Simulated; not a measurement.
# TiH3 (doublet): the correlation ladder, def2-TZVPP

Aim: climb from Hartree-Fock through coupled cluster for TiH3 (doublet) at one geometry and basis, and see what each rung misses.

Computed with an electronic-structure code, Gaussian basis. Level: def2-TZVPP, core rule «outside noble gas», up to 9 orbitals frozen.

Plan: UHF; CCSD(T) on ROHF; CCSD(T) on UHF; CCSDT(Q) on ROHF; CCSDT(Q) on UHF.

11 further runs of the same task are left out: 8 for a known fault of the program, 1 that didn't finish, 2 set aside as unsound or not needed.

## 1. The system

The geometry is a PBE0/def2-TZVP stationary point (not a proven minimum).

4 atoms, charge 0, spin multiplicity 2.

Atoms are counted from 1 here; the program's logs count them from 0.

Bond lengths: Ti1–H2 1.731 Å, Ti1–H3 1.731 Å, Ti1–H4 1.731 Å. Angles: H2–Ti1–H3 120.0°, H2–Ti1–H4 120.0°, H3–Ti1–H4 120.0°.

Coordinates:

```xyz
4
charge 0, multiplicity 2
Ti    0.0000    0.0000    0.0000
H     1.7312    0.0137    0.0065
H    -0.8774    1.4924   -0.0045
H    -0.8537   -1.5061   -0.0019
```

In the tables R marks a restricted open-shell determinant and U an unrestricted one; energies count from the table's Hartree-Fock row.

## 2. UHF

Input file in.yaml:

```yaml
crystal:
  periodic: [false, false, false]
  atoms:
    - {symbol: Ti, position_ang: [0.000000, 0.000000, 0.000000]}
    - {symbol: H, position_ang: [1.731170, 0.013694, 0.006467]}
    - {symbol: H, position_ang: [-0.877440, 1.492400, -0.004533]}
    - {symbol: H, position_ang: [-0.853730, -1.506094, -0.001933]}
basis:
  gaussian: {orbitals: def2-TZVPP}
magnetization: {spin_polarized: true, initial_magnetization: 1}
hamiltonian: {xc: hf}
output: {orbitals: {seedname: orbitals}}
```

On the command line:

```
> dft run in.yaml --threads 1 --pin off --events-out ev --progress --plain --max-ram 2816MiB --backend cpu
```

Log:

```text
Functional definition: HF
  name "HF"
  cite "Fock, Z. Phys. 61, 126 (1930) doi:10.1007/BF01340294"
  parent pbe
  exchange = exact_x
  correlation = 0
784 factors; their error is unknown
mean field evaluation 1: about -23127.9054 eV, gradient 1.9e1 eV
mean field evaluation 2: about -23130.2441 eV, gradient 1.7e1 eV
mean field evaluation 4: about -23131.3874 eV, gradient 1.2e0 eV
mean field evaluation 8: about -23131.4246 eV, gradient 1.2e-1 eV
mean field evaluation 16: about -23128.3938 eV, gradient 1.9e1 eV
mean field evaluation 32: about -23131.7708 eV, gradient 3.4e0 eV
mean field evaluation 64: about -23131.4433 eV, gradient 1.6e0 eV
mean field evaluation 96: about -23131.9140 eV, gradient 1.1e-1 eV
mean field evaluation 128: about -23131.3869 eV, gradient 1.2e0 eV
mean field -23131.92787958 eV, -850.0826701908 hartree, gradient 2.6e-6 eV, S^2 0.768166; 3 other end points of the search recorded, 0 dependent functions left out
reference -23131.92787958 eV, -850.0826701908 hartree; 13, 12 occupied and 93, 94 virtual orbitals, 784 factors
Total energy: -23131.92787958 eV, -850.0826701908 hartree
```

Run time: 4.7 s. Hardware: 1 thread of AMD EPYC 7R13, shared host; peak memory 0.25 GiB.

From the report: ⟨S²⟩ of the determinant 0.768 (pure doublet: 0.75).

## 3. CCSD(T) on ROHF

in.yaml: that of step 2 with these lines changed.

```diff
@@ -9,4 +9,4 @@
   gaussian: {orbitals: def2-TZVPP}
-magnetization: {spin_polarized: true, initial_magnetization: 1}
-hamiltonian: {xc: hf}
-output: {orbitals: {seedname: orbitals}}
+magnetization: {spin_polarized: false, initial_magnetization: 1}
+correlation: {method: ccsd_t, electrons: outside_noble_gas}
+output: {forces: true}
```

On the command line:

```
> dft run in.yaml --threads 2 --pin off --events-out ev --progress --plain --max-ram 16896MiB --backend cuda --devices 0, --max-vram 18GiB
```

Log:

```text
Functional definition: HF
  name "HF"
  cite "Fock, Z. Phys. 61, 126 (1930) doi:10.1007/BF01340294"
  parent pbe
  exchange = exact_x
  correlation = 0
659 factors; integrals over basis functions are off by at most 1.3e-3 eV
mean field evaluation 1: about -23128.3232 eV, gradient 2.5e1 eV
mean field evaluation 2: about -23128.3260 eV, gradient 2.5e1 eV
mean field evaluation 4: about -23131.6854 eV, gradient 5.5e0 eV
mean field evaluation 8: about -23131.8317 eV, gradient 1.8e-3 eV
mean field evaluation 16: about -23131.8259 eV, gradient 2.9e-1 eV
mean field evaluation 32: about -23130.2039 eV, gradient 3.9e-1 eV
mean field evaluation 64: about -23131.7378 eV, gradient 1.1e-2 eV
mean field evaluation 96: about -23131.8316 eV, gradient 2.3e-1 eV
mean field evaluation 128: about -23131.7995 eV, gradient 1.4e0 eV
mean field evaluation 160: about -23131.7365 eV, gradient 3.2e-1 eV
mean field evaluation 192: about -23126.9527 eV, gradient 3.2e-1 eV
mean field evaluation 224: about -23127.7974 eV, gradient 2.7e-2 eV
mean field evaluation 256: about -23131.7377 eV, gradient 2.6e-3 eV
mean field evaluation 288: about -23130.2055 eV, gradient 2.2e-3 eV
mean field evaluation 320: about -23126.9664 eV, gradient 6.1e-4 eV
mean field evaluation 352: about -23126.7461 eV, gradient 3.3e0 eV
mean field evaluation 384: about -23131.7383 eV, gradient 5.3e-3 eV
mean field evaluation 416: about -23130.2055 eV, gradient 4.9e-2 eV
mean field evaluation 448: about -23124.2503 eV, gradient 1.2e0 eV
mean field evaluation 480: about -23125.5362 eV, gradient 8.2e-4 eV
mean field evaluation 512: about -23124.2270 eV, gradient 1.3e0 eV
mean field -23131.83168618 eV, -850.0791351485 hartree, gradient 9.2e-6 eV, S^2 0.750000; 12 other end points of the search recorded, 0 dependent functions left out
mean field evaluation 544: about -23131.9282 eV, gradient 1.4e-4 eV
mean field evaluation 576: about -23131.8871 eV, gradient 2.6e0 eV
mean field evaluation 608: about -23131.8295 eV, gradient 1.5e-2 eV
determinant -23131.83168618 eV, -850.0791351485 hartree, with singles and doubles -23135.82434816 eV, -850.2258627700 hartree
determinant -23131.73830261 eV, -850.0757033656 hartree, with singles and doubles -23135.69030054 eV, -850.2209366107 hartree
determinant -23131.73766764 eV, -850.0756800308 hartree, with singles and doubles -23135.69011784 eV, -850.2209298968 hartree
determinant -23130.20573783 eV, -850.0193826487 hartree, with singles and doubles -23134.25863021 eV, -850.1683236964 hartree
determinant -23130.20551127 eV, -850.0193743229 hartree, with singles and doubles -23134.25789290 eV, -850.1682966008 hartree
determinant -23131.83168618 eV, -850.0791351485 hartree, with singles and doubles -23135.72370953 eV, -850.2221643685 hartree
determinant -23131.73830261 eV, -850.0757033656 hartree, with singles and doubles -23135.58648247 eV, -850.2171213670 hartree
determinant -23131.73766764 eV, -850.0756800308 hartree, with singles and doubles -23135.58617251 eV, -850.2171099762 hartree
9 core orbitals not correlated: weight in the atoms' cores, before any rotation towards them, 0.999 or more for the frozen orbitals, at most 0.000 for the correlated occupied ones
reference -23131.83168618 eV, -850.0791351485 hartree; 4, 3 occupied and 93, 94 virtual orbitals, 659 factors
second order -3.09143461 eV of doubles, -0.01555270 eV of singles
cycle   1  -3.89202386 eV  change   -5.1e-7 eV  update   4.2e-6
cycle   2  -3.89202390 eV  change   -3.8e-8 eV  update   3.0e-6
cycle   3  -3.89202413 eV  change   -2.3e-7 eV  update   1.5e-6
cycle   4  -3.89202409 eV  change    3.9e-8 eV  update   8.1e-7
cycle   5  -3.89202393 eV  change    1.6e-7 eV  update   5.3e-7
cycle   6  -3.89202374 eV  change    1.8e-7 eV  update   3.6e-7
cycle   7  -3.89202378 eV  change   -4.1e-8 eV  update   2.2e-7
cycle   8  -3.89202382 eV  change   -3.3e-8 eV  update   1.2e-7
cycle   9  -3.89202386 eV  change   -4.1e-8 eV  update   6.7e-8
cycle  10  -3.89202386 eV  change   -5.8e-9 eV  update   3.9e-8
perturbative correction -0.14082437 eV, -0.0051752002 hartree
the calculation of the forces begins
Total energy: -23135.86453442 eV, -850.2273395876 hartree
Atom 0 at     0.000000     0.000000     0.000000 Å, force     0.000001     0.000000     0.000000 eV/Å
Atom 1 at     1.731170     0.013694     0.006467 Å, force     0.271737     0.002150     0.001015 eV/Å
Atom 2 at    -0.877440     1.492400    -0.004533 Å, force    -0.137730     0.234259    -0.000712 eV/Å
Atom 3 at    -0.853730    -1.506094    -0.001933 Å, force    -0.134008    -0.236408    -0.000303 eV/Å
Dipole moment:    -0.000000    -0.000000    -0.000000 e Å
```

Run time: 6.5 s. Hardware: 1 × H100 (card shared with other runs) with 2 threads of AMD EPYC 7R13, shared host; peak host memory 0.99 GiB.

From the report: correlation -4.0328 eV; T1 0.042; largest double amplitude 0.03.

## 4. CCSD(T) on UHF

in.yaml: that of step 3 with these lines changed.

```diff
@@ -9,3 +9,3 @@
   gaussian: {orbitals: def2-TZVPP}
-magnetization: {spin_polarized: false, initial_magnetization: 1}
+magnetization: {spin_polarized: true, initial_magnetization: 1}
 correlation: {method: ccsd_t, electrons: outside_noble_gas}
```

Same command.

Log:

```text
Functional definition: HF
  name "HF"
  cite "Fock, Z. Phys. 61, 126 (1930) doi:10.1007/BF01340294"
  parent pbe
  exchange = exact_x
  correlation = 0
659 factors; integrals over basis functions are off by at most 1.3e-3 eV
mean field evaluation 1: about -23128.4220 eV, gradient 1.9e1 eV
mean field evaluation 2: about -23128.4253 eV, gradient 1.9e1 eV
mean field evaluation 4: about -23131.6971 eV, gradient 3.8e0 eV
mean field evaluation 8: about -23131.9256 eV, gradient 2.2e-1 eV
mean field evaluation 16: about -23130.7462 eV, gradient 1.7e1 eV
mean field evaluation 32: about -23131.9282 eV, gradient 7.2e-6 eV
mean field evaluation 64: about -23131.8533 eV, gradient 6.2e-1 eV
mean field evaluation 96: about -23131.8306 eV, gradient 1.5e-2 eV
mean field evaluation 128: about -23131.8289 eV, gradient 2.0e-2 eV
mean field evaluation 160: about -23131.8290 eV, gradient 9.3e-2 eV
mean field evaluation 192: about -23130.3335 eV, gradient 7.8e-2 eV
mean field evaluation 224: about -23128.9953 eV, gradient 6.7e-2 eV
mean field evaluation 256: about -23128.4870 eV, gradient 2.8e-2 eV
mean field evaluation 288: about -23128.3868 eV, gradient 2.5e-2 eV
mean field evaluation 320: about -23128.9635 eV, gradient 5.5e-1 eV
mean field evaluation 352: about -23128.9114 eV, gradient 2.7e-4 eV
mean field evaluation 384: about -23128.3020 eV, gradient 2.0e-1 eV
mean field evaluation 416: about -23128.7564 eV, gradient 3.4e-4 eV
mean field evaluation 448: about -23128.8361 eV, gradient 3.4e0 eV
mean field evaluation 480: about -23128.8921 eV, gradient 9.8e-1 eV
mean field evaluation 512: about -23128.6418 eV, gradient 3.6e-3 eV
mean field evaluation 544: about -23128.7500 eV, gradient 7.2e-2 eV
mean field -23131.92816357 eV, -850.0826806273 hartree, gradient 2.3e-6 eV, S^2 0.768166; 24 other end points of the search recorded, 0 dependent functions left out
determinant -23131.92816357 eV, -850.0826806273 hartree, with singles and doubles -23135.88534348 eV, -850.2281043066 hartree
determinant -23131.82949185 eV, -850.0790545084 hartree, with singles and doubles -23135.75583764 eV, -850.2233450547 hartree
determinant -23131.82896208 eV, -850.0790350397 hartree, with singles and doubles -23135.75494115 eV, -850.2233121093 hartree
determinant -23130.33395273 eV, -850.0240944593 hartree, with singles and doubles -23134.32854687 eV, -850.1708930862 hartree
determinant -23130.33287807 eV, -850.0240549662 hartree, with singles and doubles -23134.32839258 eV, -850.1708874165 hartree
determinant -23129.18163909 eV, -849.9817477141 hartree, with singles and doubles -23132.39333796 eV, -850.0997754706 hartree
determinant -23129.08412010 eV, -849.9781639572 hartree, with singles and doubles -23132.33640658 eV, -850.0976832811 hartree
determinant -23128.99548855 eV, -849.9749068080 hartree, with singles and doubles -23132.41953222 eV, -850.1007380920 hartree
determinant -23128.97835881 eV, -849.9742773017 hartree, with singles and doubles -23132.26294139 eV, -850.0949834851 hartree
determinant -23128.91138031 eV, -849.9718158871 hartree, with singles and doubles -23132.34240050 eV, -850.0979035534 hartree
determinant -23128.78598466 eV, -849.9672076821 hartree, with singles and doubles -23132.00409268 eV, -850.0854709705 hartree
determinant -23128.76989282 eV, -849.9666163179 hartree, with singles and doubles -23132.17261284 eV, -850.0916639723 hartree
determinant -23128.75635644 eV, -849.9661188650 hartree, with singles and doubles -23132.16909644 eV, -850.0915347466 hartree
determinant -23128.58811208 eV, -849.9599359988 hartree, with singles and doubles -23132.04818245 eV, -850.0870912395 hartree
determinant -23128.58593074 eV, -849.9598558359 hartree, with singles and doubles -23132.04104604 eV, -850.0868289815 hartree
determinant -23128.48707575 eV, -849.9562229821 hartree, with singles and doubles -23132.18761381 eV, -850.0922152475 hartree
determinant -23131.92816357 eV, -850.0826806273 hartree, with singles and doubles -23135.77158447 eV, -850.2239237402 hartree
determinant -23131.82949185 eV, -850.0790545084 hartree, with singles and doubles -23135.64686084 eV, -850.2193402311 hartree
determinant -23131.82896208 eV, -850.0790350397 hartree, with singles and doubles -23135.64654926 eV, -850.2193287809 hartree
9 core orbitals not correlated: weight in the atoms' cores, before any rotation towards them, 0.999 or more for the frozen orbitals, at most 0.000 for the correlated occupied ones
reference -23131.92816357 eV, -850.0826806273 hartree; 4, 3 occupied and 93, 94 virtual orbitals, 659 factors
second order -3.07072058 eV of doubles, -0.00000000 eV of singles
cycle   1  -3.84341987 eV  change    1.0e-6 eV  update   5.3e-6
cycle   2  -3.84342158 eV  change   -1.7e-6 eV  update   4.5e-6
cycle   3  -3.84342099 eV  change    5.9e-7 eV  update   2.9e-6
cycle   4  -3.84342143 eV  change   -4.5e-7 eV  update   1.6e-6
cycle   5  -3.84342055 eV  change    8.8e-7 eV  update   6.8e-7
cycle   6  -3.84342049 eV  change    6.0e-8 eV  update   3.3e-7
cycle   7  -3.84342052 eV  change   -3.2e-8 eV  update   1.5e-7
cycle   8  -3.84342056 eV  change   -3.6e-8 eV  update   7.3e-8
cycle   9  -3.84342060 eV  change   -3.6e-8 eV  update   4.1e-8
perturbative correction -0.13863650 eV, -0.0050947973 hartree
the calculation of the forces begins
Total energy: -23135.91022067 eV, -850.2290185263 hartree
Atom 0 at     0.000000     0.000000     0.000000 Å, force     0.000001     0.000000     0.000000 eV/Å
Atom 1 at     1.731170     0.013694     0.006467 Å, force     0.278426     0.002202     0.001040 eV/Å
Atom 2 at    -0.877440     1.492400    -0.004533 Å, force    -0.141120     0.240025    -0.000729 eV/Å
Atom 3 at    -0.853730    -1.506094    -0.001933 Å, force    -0.137307    -0.242228    -0.000311 eV/Å
Dipole moment:    -0.000000     0.000000    -0.000000 e Å
```

Run time: 8 s. Hardware: 1 × H100 (card shared with other runs) with 2 threads of AMD EPYC 7R13, shared host; peak host memory 1 GiB.

From the report: ⟨S²⟩ of the determinant 0.768 (pure doublet: 0.75); correlation -3.9821 eV; T1 0.038; largest double amplitude 0.03.

## 5. CCSDT(Q) on ROHF

in.yaml: that of step 4 with these lines changed.

```diff
@@ -9,4 +9,3 @@
   gaussian: {orbitals: def2-TZVPP}
-magnetization: {spin_polarized: true, initial_magnetization: 1}
-correlation: {method: ccsd_t, electrons: outside_noble_gas}
-output: {forces: true}
+magnetization: {spin_polarized: false, initial_magnetization: 1}
+correlation: {method: ccsdt_q, electrons: outside_noble_gas}
```

Launched as before.

Log:

```text
Functional definition: HF
  name "HF"
  cite "Fock, Z. Phys. 61, 126 (1930) doi:10.1007/BF01340294"
  parent pbe
  exchange = exact_x
  correlation = 0
1387 factors; integrals over basis functions are off by at most 1.7e-7 eV
mean field evaluation 1: about -23128.3233 eV, gradient 2.5e1 eV
mean field evaluation 2: about -23128.3268 eV, gradient 2.5e1 eV
mean field evaluation 4: about -23131.6846 eV, gradient 5.5e0 eV
mean field evaluation 8: about -23131.8317 eV, gradient 2.0e-3 eV
mean field evaluation 16: about -23131.8263 eV, gradient 2.9e-1 eV
mean field evaluation 32: about -23131.7179 eV, gradient 1.6e0 eV
mean field evaluation 64: about -23131.7383 eV, gradient 3.1e-2 eV
mean field evaluation 96: about -23131.8213 eV, gradient 2.2e0 eV
mean field evaluation 128: about -23131.8317 eV, gradient 7.9e-6 eV
mean field evaluation 160: about -23126.4071 eV, gradient 2.0e1 eV
mean field evaluation 192: about -23127.7971 eV, gradient 1.4e-1 eV
mean field evaluation 224: about -23131.7377 eV, gradient 2.5e-3 eV
mean field evaluation 256: about -23130.2055 eV, gradient 1.3e-3 eV
mean field evaluation 288: about -23126.9664 eV, gradient 3.4e-4 eV
mean field evaluation 320: about -23131.7361 eV, gradient 1.1e-1 eV
mean field evaluation 352: about -23131.7383 eV, gradient 3.0e-4 eV
mean field evaluation 384: about -23130.2055 eV, gradient 1.2e-3 eV
mean field evaluation 416: about -23124.1794 eV, gradient 4.3e-1 eV
mean field evaluation 448: about -23125.5362 eV, gradient 1.1e-3 eV
mean field evaluation 480: about -23124.2258 eV, gradient 1.2e0 eV
mean field -23131.83169504 eV, -850.0791354739 hartree, gradient 7.9e-6 eV, S^2 0.750000; 12 other end points of the search recorded, 0 dependent functions left out
mean field evaluation 512: about -23131.9282 eV, gradient 1.4e-4 eV
mean field evaluation 544: about -23131.9104 eV, gradient 1.3e-1 eV
mean field evaluation 576: about -23131.8295 eV, gradient 1.4e-2 eV
determinant -23131.83169504 eV, -850.0791354739 hartree, with singles and doubles -23135.82437359 eV, -850.2258637044 hartree
determinant -23131.73831115 eV, -850.0757036796 hartree, with singles and doubles -23135.69032555 eV, -850.2209375297 hartree
determinant -23131.73767618 eV, -850.0756803448 hartree, with singles and doubles -23135.69014284 eV, -850.2209308155 hartree
determinant -23130.20574722 eV, -850.0193829938 hartree, with singles and doubles -23134.25865488 eV, -850.1683246031 hartree
determinant -23130.20552067 eV, -850.0193746681 hartree, with singles and doubles -23134.25791922 eV, -850.1682975681 hartree
determinant -23131.83169504 eV, -850.0791354739 hartree, with singles and doubles -23135.72370466 eV, -850.2221641894 hartree
determinant -23131.73831115 eV, -850.0757036796 hartree, with singles and doubles -23135.58647632 eV, -850.2171211409 hartree
determinant -23131.73767618 eV, -850.0756803448 hartree, with singles and doubles -23135.58616628 eV, -850.2171097473 hartree
9 core orbitals not correlated: weight in the atoms' cores, before any rotation towards them, 0.999 or more for the frozen orbitals, at most 0.000 for the correlated occupied ones
reference -23131.83169504 eV, -850.0791354739 hartree; 4, 3 occupied and 93, 94 virtual orbitals, 1387 factors
second order -3.09145698 eV of doubles, -0.01555271 eV of singles
cycle   1  -3.54173753 eV  change   -4.3e-1 eV  update   8.9e-2
cycle   2  -3.83268255 eV  change   -2.9e-1 eV  update   4.6e-2
cycle   3  -4.03615208 eV  change   -2.0e-1 eV  update   3.4e-2
cycle   4  -4.05809740 eV  change   -2.2e-2 eV  update   1.4e-2
cycle   5  -4.06571143 eV  change   -7.6e-3 eV  update   5.1e-3
cycle   6  -4.06933307 eV  change   -3.6e-3 eV  update   3.1e-3
cycle   7  -4.06769306 eV  change    1.6e-3 eV  update   1.8e-3
cycle   8  -4.07031105 eV  change   -2.6e-3 eV  update   1.2e-3
cycle   9  -4.07152696 eV  change   -1.2e-3 eV  update   5.6e-4
cycle  10  -4.07083631 eV  change    6.9e-4 eV  update   3.0e-4
cycle  11  -4.07102018 eV  change   -1.8e-4 eV  update   1.6e-4
cycle  12  -4.07103162 eV  change   -1.1e-5 eV  update   7.6e-5
cycle  13  -4.07106936 eV  change   -3.8e-5 eV  update   3.6e-5
cycle  14  -4.07109140 eV  change   -2.2e-5 eV  update   1.9e-5
cycle  15  -4.07106509 eV  change    2.6e-5 eV  update   1.2e-5
cycle  16  -4.07105440 eV  change    1.1e-5 eV  update   5.3e-6
cycle  17  -4.07105756 eV  change   -3.2e-6 eV  update   2.8e-6
cycle  18  -4.07105804 eV  change   -4.8e-7 eV  update   1.8e-6
cycle  19  -4.07105990 eV  change   -1.9e-6 eV  update   1.1e-6
cycle  20  -4.07106019 eV  change   -2.9e-7 eV  update   6.7e-7
perturbative correction -0.00135562 eV, -0.0000498180 hartree
Total energy: -23135.90411084 eV, -850.2287939944 hartree
```

It took 10 s on 1 × H100 (card shared with other runs) with 2 threads of AMD EPYC 7R13, shared host; peak host memory 0.93 GiB.

From the report: correlation -4.0724 eV; T1 0.044; largest double amplitude 0.03.

[end of part 1 of 2]
